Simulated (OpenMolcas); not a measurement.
**Ni²⁺ among point charges: CASSCF and CASPT2 levels and susceptibility**

How does a field of 3 point charges split the states of Ni²⁺, and what χT follows?

Method: state-averaged CASSCF and CASPT2, spin-orbit coupling by RASSI with atomic mean-field integrals. Code: OpenMolcas 26.06.

## 1. Starting point

| Property | Result |
| --- | --- |
| Species | Ni²⁺ (nickel, Z = 28, 26 electrons) |
| Basis | ANO-RCC-VDZP [5s4p2d1f], 34 functions |
| Scalar Hamiltonian | DKH2, point nucleus |
| Inactive shells | 1s 2s 2p 3s 3p |
| Active space | 8 electrons in 5 orbitals (3d) |
| Some configurations of this space | 3d8 |
| Orbitals | optimised for each spin and parity, averaged over all roots |

The outer shells:

3d8
```
3d [↑↓][↑↓][↑↓][↑ ][↑ ]
```

The ion sits among 3 point charges of -1.5 e arranged as a planar triangle (D3h), 1.76 Å from the ion.

The work runs as a chain of OpenMolcas steps in one folder; each step below is one input file. Labels, J, g values, rates, χT and fits are worked out afterwards by a script from the matrices that RASSI stores.

## 2. GATEWAY and SEWARD: basis and integrals

a.inp reads:

```
&GATEWAY
Coord
1

Ni 0.0 0.0 0.0
Basis=ANO-RCC-VDZP
Group=NoSym
NoMove
AngMom=0.0 0.0 0.0
AMFI
XField
3 Angstrom 0
1.760000 0.000000 0.000000 -1.500000
-0.880000 1.524205 0.000000 -1.500000
-0.880000 -1.524205 0.000000 -1.500000
&SEWARD
```

Started as:

```
$ OMP_NUM_THREADS=1 MOLCAS_MEM=1689 MOLCAS_PROJECT=a pymolcas a.inp > a.log
```

Log:

```text
Basis set label: NI.ANO-RCC...5S4P2D1F.

      Electronic valence basis set:
      ------------------
      Associated Effective Charge  28.000000 au
      Associated Actual Charge     28.000000 au
      Nuclear Model: Point charge

      Shell  nPrim  nBasis  Cartesian Spherical Contaminant
         s      21       5        X
         p      15       4        X
         d      10       2                 X
         f       6       1                 X
                  Relativistic Douglas-Kroll-Hess integrals:
                    - DKH order of Hamiltonian: 2
                    - DKH order of Properties : 0
                  Atomic mean-field integrals
```

## 3. Reference wave functions, triplets, 10 roots

a.inp reads:

```
&RASSCF
FileOrb=start.orb
Symmetry=1
Spin=3
nActEl=8 0 0
Inactive=9
Ras2=5
CIRoot=10 10 1
SDav=10
CIMx=300
Iter=120 100
PrWF=0.3
OrbListing=Nothing
MaxOrb=0
>>> COPY $Project.JobIph JOB001
```

start.orb holds the contracted functions of the basis, ordered by shell, or the orbitals of the step before.

Log (excerpt; [...] marks lines left out):

```text
[...]
      Number of active orbitals                  5
[...]
      Spin quantum number                      1.0
[...]
      Active orbitals                            5
[...]
      Number of CSFs                            10
      Number of root(s) required                10
[...]
      Convergence after 12 iterations
[...]
      Natural orbitals and occupation numbers for root  1
      sym 1:   1.500000   1.500000   2.000000   1.500000   1.500000
      Natural orbitals and occupation numbers for root  2
      sym 1:   1.500000   1.500000   2.000000   1.500000   1.500000
      Natural orbitals and occupation numbers for root  3
      sym 1:   1.349344   1.650656   2.000000   1.650656   1.349344
::    RASSCF root number  1 Total energy:  -1520.92484755
::    RASSCF root number  2 Total energy:  -1520.92481725
::    RASSCF root number  3 Total energy:  -1520.91726258
[...]
::    RASSCF root number  7 Total energy:  -1520.91049697
::    RASSCF root number  8 Total energy:  -1520.84320822
::    RASSCF root number  9 Total energy:  -1520.80310203
::    RASSCF root number 10 Total energy:  -1520.80310203
```

## 4. Reference wave functions, singlets, 15 roots

a.inp reads:

```
&RASSCF
FileOrb=start.orb
Symmetry=1
Spin=1
nActEl=8 0 0
Inactive=9
Ras2=5
CIRoot=15 15 1
SDav=15
CIMx=300
Iter=120 100
PrWF=0.3
OrbListing=Nothing
MaxOrb=0
>>> COPY $Project.JobIph JOB002
```

Log (excerpt; [...] marks lines left out):

```text
[...]
      Number of active orbitals                  5
[...]
      Spin quantum number                      0.0
[...]
      Active orbitals                            5
[...]
      Number of CSFs                            15
      Number of root(s) required                15
[...]
      Convergence after  8 iterations
[...]
      Natural orbitals and occupation numbers for root  1
      sym 1:   1.248912   1.854743   1.248913   1.854743   1.792690
      Natural orbitals and occupation numbers for root  2
      sym 1:   1.483158   1.483158   2.000000   1.516842   1.516842
      Natural orbitals and occupation numbers for root  3
      sym 1:   1.516842   1.516842   1.483158   1.483158   2.000000
::    RASSCF root number  1 Total energy:  -1520.86096103
::    RASSCF root number  2 Total energy:  -1520.84881334
::    RASSCF root number  3 Total energy:  -1520.84881334
[...]
::    RASSCF root number 12 Total energy:  -1520.76853721
::    RASSCF root number 13 Total energy:  -1520.76853721
::    RASSCF root number 14 Total energy:  -1520.76405403
::    RASSCF root number 15 Total energy:  -1520.62823043
```

## 5. RASSI: spin-orbit coupling between the states

a.inp reads:

```
&RASSI
NrOfJobIphs=2 10 15
1 2 3 4 5 6 7 8 9 10
1 2 3 4 5 6 7 8 9 10 11 12 13 14 15
IphNames
JOB001
JOB002
EJob
SpinOrbit
DIPRint=1.0
SOCoupling=1000.0
Subsets=2
Property=9
'ANGMOM' 1 'ANGMOM' 2 'ANGMOM' 3 'MLTPL  1' 1 'MLTPL  1' 2 'MLTPL  1' 3
'AMFI' 1 'AMFI' 2 'AMFI' 3
SOProperty=3
'ANGMOM' 1 'ANGMOM' 2 'ANGMOM' 3
```

Log:

```text
SPIN-FREE ENERGIES:
  (Shifted by EMIN (a.u.) =      -1520.9248475513)

 SF State       Relative EMIN(au)   Rel lowest level(eV)    D:o, cm**(-1)      L_eff

     1             0.0000000000        0.0000000000              0.0000         3.0
     2             0.0000303039        0.0008246116              6.6509         3.0
     3             0.0075849730        0.2063976295           1664.7091         2.7
     4             0.0109089470        0.2968475696           2394.2371         3.0
     5             0.0109089504        0.2968476636           2394.2379         3.0
     6             0.0143505768        0.3904990878           3149.5876         2.9
     7             0.0143505781        0.3904991230           3149.5878         2.9
    11             0.0638865235        1.7384408661          14021.4712         2.0
    12             0.0760342128        2.0689963327          16687.5808         2.1
    13             0.0760342138        2.0689963587          16687.5810         2.1
    14             0.0778019252        2.1170982386          17075.5489         4.0
    15             0.0778019252        2.1170982386          17075.5489         4.0
     8             0.0816393335        2.2215194374          17917.7626         1.6
    16             0.0909806458        2.4757094942          19967.9437         2.2
    17             0.0909806488        2.4757095757          19967.9444         2.2
    18             0.1138514303        3.0980552451          24987.5007         4.0
    19             0.1140155275        3.1025205575          25023.5159         4.0
     9             0.1217455171        3.3128642893          26720.0525         1.2
    10             0.1217455198        3.3128643619          26720.0531         1.2
    20             0.1423568019        3.8737259224          31243.7066         3.9
    21             0.1423568026        3.8737259408          31243.7068         3.9
    22             0.1563103377        4.2534209728          34306.1537         3.9
    23             0.1563103398        4.2534210299          34306.1542         3.9
    24             0.1607935178        4.3754145178          35290.0980         3.9
    25             0.2966171257        8.0713631758          65099.9343         0.1
     Dipole printing threshold changed to   1.00000000E+00

++ Dipole transition strengths (spin-free states):
   -----------------------------------------------
     for osc. strength at least  1.00000000E+00

  ( Max oscillator strength is only    2.4863926676591411E-005 )
--
Eigenvalues of complex Hamiltonian:
   -----------------------------------
  (Shifted by EMIN (a.u.) =      -1520.9248475513)

 SO State       Relative EMIN(au)   Rel lowest level(eV)    D:o, cm**(-1)     J-value

     1            -0.0048638985        0.0000000000              0.0000         1.6
     2            -0.0048638985        0.0000000000              0.0000         1.6
     3            -0.0008619094        0.1088996714            878.3351         2.2
     4            -0.0008344163        0.1096477977            884.3691         2.2
     5             0.0035337341        0.2285112256           1843.0673         2.3
     6             0.0035337354        0.2285112612           1843.0676         2.3
     7             0.0050568768        0.2699580484           2177.3585         3.6
     8             0.0058104764        0.2904645399           2342.7545         3.4
     9             0.0058104772        0.2904645599           2342.7547         3.4
    10             0.0084661966        0.3627303678           2925.6177         2.1
    11             0.0084688718        0.3628031633           2926.2049         2.1
    12             0.0090455702        0.3784959261           3052.7755         2.9
    13             0.0090455701        0.3784959242           3052.7755         2.9
    14             0.0119332928        0.4570748617           3686.5574         2.9
    15             0.0119332935        0.4570748801           3686.5575         2.9
    16             0.0154581900        0.5529922017           4460.1829         2.0
    17             0.0154581921        0.5529922577           4460.1834         2.0
    18             0.0159999825        0.5677351249           4579.0926         2.9
    19             0.0177131993        0.6143541307           4955.1002         2.2
    20             0.0178070904        0.6169090374           4975.7069         1.9
    21             0.0178070916        0.6169090704           4975.7072         1.9
    22             0.0641957219        1.8792080070          15156.8347         2.1
    23             0.0745126750        2.1599466006          17421.1442         1.9
    24             0.0745126757        2.1599466206          17421.1444         1.9
    25             0.0779217374        2.2527119151          18169.3469         1.6
    26             0.0779217374        2.2527119151          18169.3469         1.6
    27             0.0818043940        2.3583643844          19021.4916         2.0
    28             0.0834102192        2.4020611127          19373.9294         1.8
    29             0.0834102194        2.4020611182          19373.9295         1.8
    30             0.0906305089        2.5985352041          20958.5999         1.3
    31             0.0906305118        2.5985352828          20958.6005         1.3
    32             0.1139388571        3.2327876703          26074.1910         2.8
    33             0.1141028187        3.2372492929          26110.1764         2.8
    34             0.1206817236        3.4162704142          27554.0791         1.2
    35             0.1206817237        3.4162704171          27554.0792         1.2
    36             0.1219009983        3.4494485695          27821.6790         1.4
    37             0.1219010009        3.4494486417          27821.6796         1.4
    38             0.1232514033        3.4861949635          28118.0587         1.1
    39             0.1233134837        3.4878842565          28131.6837         1.2
    40             0.1425497838        4.0113306493          32353.5636         3.4
    41             0.1425497845        4.0113306672          32353.5637         3.4
Weights of the five most important spin-orbit-free states for each spin-orbit state.

 SO State  Total energy (au)           Spin-free states, spin, and weights
 -------------------------------------------------------------------------------------------------------
    1        -0.004864       1 1.0  0.5010    2 1.0  0.4976   15 0.0  0.0007   14 0.0  0.0007    5 1.0  0.0000
    2        -0.004864       1 1.0  0.5010    2 1.0  0.4976   14 0.0  0.0007   15 0.0  0.0007    4 1.0  0.0000
    3        -0.000862       1 1.0  0.9098    4 1.0  0.0449    5 1.0  0.0449   19 0.0  0.0004    3 1.0  0.0000
    4        -0.000834       2 1.0  0.9093    4 1.0  0.0451    5 1.0  0.0451   18 0.0  0.0004    3 1.0  0.0000
    5         0.003534       2 1.0  0.4175    1 1.0  0.4144    4 1.0  0.1469    6 1.0  0.0101    7 1.0  0.0101
    6         0.003534       2 1.0  0.4175    1 1.0  0.4144    5 1.0  0.1469    6 1.0  0.0101    7 1.0  0.0101
    7         0.005057       3 1.0  0.8356    6 1.0  0.0802    7 1.0  0.0802   11 0.0  0.0038   24 0.0  0.0002
    8         0.005810       3 1.0  0.7754    6 1.0  0.1939    5 1.0  0.0150    4 1.0  0.0150   13 0.0  0.0004
    9         0.005810       3 1.0  0.7754    7 1.0  0.1939    4 1.0  0.0150    5 1.0  0.0150   12 0.0  0.0004
   10         0.008466       4 1.0  0.4548    5 1.0  0.4548    1 1.0  0.0900   19 0.0  0.0004    6 1.0  0.0000
   11         0.008469       4 1.0  0.4546    5 1.0  0.4546    2 1.0  0.0905   18 0.0  0.0004    7 1.0  0.0000
   12         0.009046       5 1.0  0.4552    7 1.0  0.1988    6 1.0  0.1988    2 1.0  0.0727    1 1.0  0.0723
```

Time for these steps: 5.3 s (1 thread of Arm Neoverse V1, shared host).

Spin-free states, with their symmetry labels:

```
state  degeneracy  E (cm-1)  free-ion L (%)
  3A1           1         0         F (100)
  3A2           1         7         F (100)
  3A2           1      1665          F (79)
   3E           2      2394         F (100)
   3E           2      3150          F (95)
  1A1           1     14021          D (94)
   1E           2     16688          D (96)
   1E           2     17076         G (100)
  3A2           1     17918          P (79)
   1E           2     19968          D (93)
  1A1           1     24988         G (100)
  1A2           1     25024         G (100)
   3E           2     26720          P (95)
   1E           2     31244          G (93)
   1E           2     34306          G (96)
  1A1           1     35290          G (97)
  1A1           1     65100          S (97)
```

With spin-orbit coupling:

| E (cm-1) | Degeneracy | Label | 2S+1 | g |
| --- | --- | --- | --- | --- |
| 0.0 | 2 | E | 3 | 0.00 0.00 9.98 |
| 878.3 | 1 | A2 | 3 |  |
| 884.4 | 1 | A1 | 3 |  |
| 1843 | 2 | E | 3 | 0.00 0.00 2.35 |
| 2177 | 1 | A1 | 3 |  |
| 2343 | 2 | E | 3 | 0.00 0.00 3.49 |
| 2926 | 1 | A2 | 3 |  |
| 2926 | 1 | A1 | 3 |  |
| 3053 | 2 | E | 3 | 0.00 0.00 4.49 |
| 3687 | 2 | E | 3 | 0.00 0.00 1.11 |
| 4460 | 2 | E | 3 | 0.00 0.00 5.11 |
| 4579 | 1 | A2 | 3 |  |
| 4955 | 1 | A1 | 3 |  |
| 4976 | 2 | E | 3 | 0.00 0.00 1.37 |
| 15157 | 1 | A1 | 1 |  |
| 17421 | 2 | E | 1 | 0.00 0.00 2.39 |
| 18169 | 2 | E | 1 | 0.00 0.00 7.96 |
| 19021 | 1 | A1 | 3 |  |
| 19374 | 2 | E | 3 | 0.00 0.00 3.58 |
| 20959 | 2 | E | 1 | 0.00 0.00 4.02 |
| 26074 | 1 | A1 | 1 |  |
| 26110 | 1 | A2 | 1 |  |
| 27554 | 2 | E | 3 | 0.00 0.00 5.95 |
| 27822 | 2 | E | 3 | 0.00 0.00 2.00 |

Labels of spin-orbit levels are those of the rotation subgroup (D3 for D3h). Principal g values are given for doublets only; a zero marks a field direction without first-order Zeeman splitting.

Powder χT (cm³ K/mol): 3.12 at 2 K, 3.12 at 5 K, 3.13 at 10 K, 3.14 at 20 K, 3.18 at 50 K, 3.24 at 100 K, 3.30 at 150 K, 3.36 at 200 K, 3.41 at 250 K, 3.45 at 300 K.

## 6. CASPT2: IPEA 0.25, imaginary shift 0.1 (closed shells correlated: 3s 3p)

a.inp reads:

```
>>> COPY JOB001 $Project.JobIph
&CASPT2
Multistate=10 1 2 3 4 5 6 7 8 9 10
NoMult
Frozen=5
IPEA=0.25
Imaginary=0.1
MaxIter=60
WThr=0.0 0.3 0.05
PrWF=0.5
NoMix
>>> COPY JOB002 $Project.JobIph
&CASPT2
Multistate=15 1 2 3 4 5 6 7 8 9 10 11 12 13 14 15
NoMult
Frozen=5
IPEA=0.25
Imaginary=0.1
MaxIter=60
WThr=0.0 0.3 0.05
PrWF=0.5
NoMix
```

Started as:

```
$ OMP_NUM_THREADS=1 MOLCAS_MEM=1689 MOLCAS_PROJECT=a pymolcas a.inp > a.log
```

Log (excerpt; [...] marks lines left out):

```text
[...]
      Active orbitals                            5
[...]
      E2 (Variational):          -0.4753198958
      Total energy:           -1521.4001674471
[...]
::    CASPT2 Root  1     Total energy:  -1521.40016745
::    CASPT2 Root  2     Total energy:  -1521.40014073
[...]
::    CASPT2 Root 12     Total energy:  -1521.24360861
::    CASPT2 Root 13     Total energy:  -1521.24360897
::    CASPT2 Root 14     Total energy:  -1521.23875393
::    CASPT2 Root 15     Total energy:  -1521.14108349
```

This run took 2.2 s in all on 1 thread of Arm Neoverse V1, shared host.

SS-CASPT2: lowest energy less the reference's lowest, -0.4753 hartree; reference weights 0.924 to 0.933.

States without spin-orbit coupling:

```
state  degeneracy  E (cm-1)  free-ion L (%)
  3A1           1         0         F (100)
  3A2           1         6         F (100)
  3A2           1      1042          F (79)
   3E           2      3230          F (95)
   3E           2      4212         F (100)
  1A1           1     11016          D (94)
   1E           2     13889          D (96)
   1E           2     15537         G (100)
  3A2           1     16388          P (79)
   1E           2     18671          D (93)
  1A1           1     23073         G (100)
  1A2           1     23088         G (100)
   3E           2     25976          P (95)
   1E           2     30212          G (93)
   1E           2     34361          G (96)
  1A1           1     35426          G (97)
  1A1           1     56862          S (97)
```

With spin-orbit coupling:

```csv
E (cm-1),Degeneracy,Label,2S+1,g
0,2,E,3,0.00 0.00 9.98
970,1,A2,3,
970,1,A1,3,
1640,1,A1,3,
1850,2,E,3,0.00 0.00 3.78
1970,2,E,3,0.00 0.00 2.06
3630,2,E,3,0.00 0.00 5.64
4230,2,E,3,0.00 0.00 1.95
4660,1,A2,3,
4660,1,A1,3,
4660,1,A2,3,
4910,1,A1,3,
5650,2,E,3,0.00 0.00 4.25
6180,2,E,3,0.00 0.00 0.25
12220,1,A1,1,
14830,2,E,1,0.00 0.00 2.14
16640,2,E,1,0.00 0.00 7.96
17480,1,A1,3,
17680,2,E,3,0.00 0.00 3.83
19680,2,E,1,0.00 0.00 4.01
24170,1,A1,1,
24180,1,A2,1,
26800,2,E,3,0.00 0.00 5.95
27080,2,E,3,0.00 0.00 2.00
```

Powder χT (cm³ K/mol): 3.12 at 2 K, 3.12 at 5 K, 3.13 at 10 K, 3.13 at 20 K, 3.16 at 50 K, 3.21 at 100 K, 3.26 at 150 K, 3.31 at 200 K, 3.35 at 250 K, 3.39 at 300 K.

## 7. The methods side by side

A. CASSCF
B. SS-CASPT2, IPEA 0.25, imaginary shift 0.1 (closed shells correlated: 3s 3p)

```
method  ground state  first state of that spin (cm-1)  first gap with spin-orbit (cm-1)  χT at 300 K
     A           3A1                        3A2 6.651                             878.3         3.45
     B           3A1                        3A2 5.864                             968.9         3.39
```

## 8. Results

| quantity | value |
| --- | --- |
| method | SS-CASPT2, IPEA 0.25, imaginary shift 0.1 (closed shells correlated: 3s 3p) |
| spin-free ground state | 3A1, 1-fold in its orbital part |
| first state of the same spin within the active space | 3A2 at 5.86 cm⁻¹ |
| lowest level | 2-fold E, g = 0.00, 0.00, 9.98 |
| next level | 968.9 cm⁻¹ |
| χT at 300 K | 3.39 cm³ K/mol |
| effective moment at 300 K | 5.20 μB |

Cost by method:

```
                                              method  time of its own steps  time with the reference
                                           A. CASSCF                  5.3 s                    5.3 s
B. SS-CASPT2, IPEA 0.25, imaginary shift 0.1, +3s 3p                  2.2 s                    7.5 s
```

Times are of one thread on a shared host.

What this shows: The spin-free ground state (3A1) comes to 100 % from free-ion F terms and keeps the highest spin of the shell. χT at 300 K is 3.39, against 1.00 cm³ K/mol for the spin alone, so orbital moment adds to it. CASPT2 does not keep the components of a term degenerate, and the means are used. The field of point charges can differ much from that of real complexes. This is an electrostatic model: the charges have no orbitals.
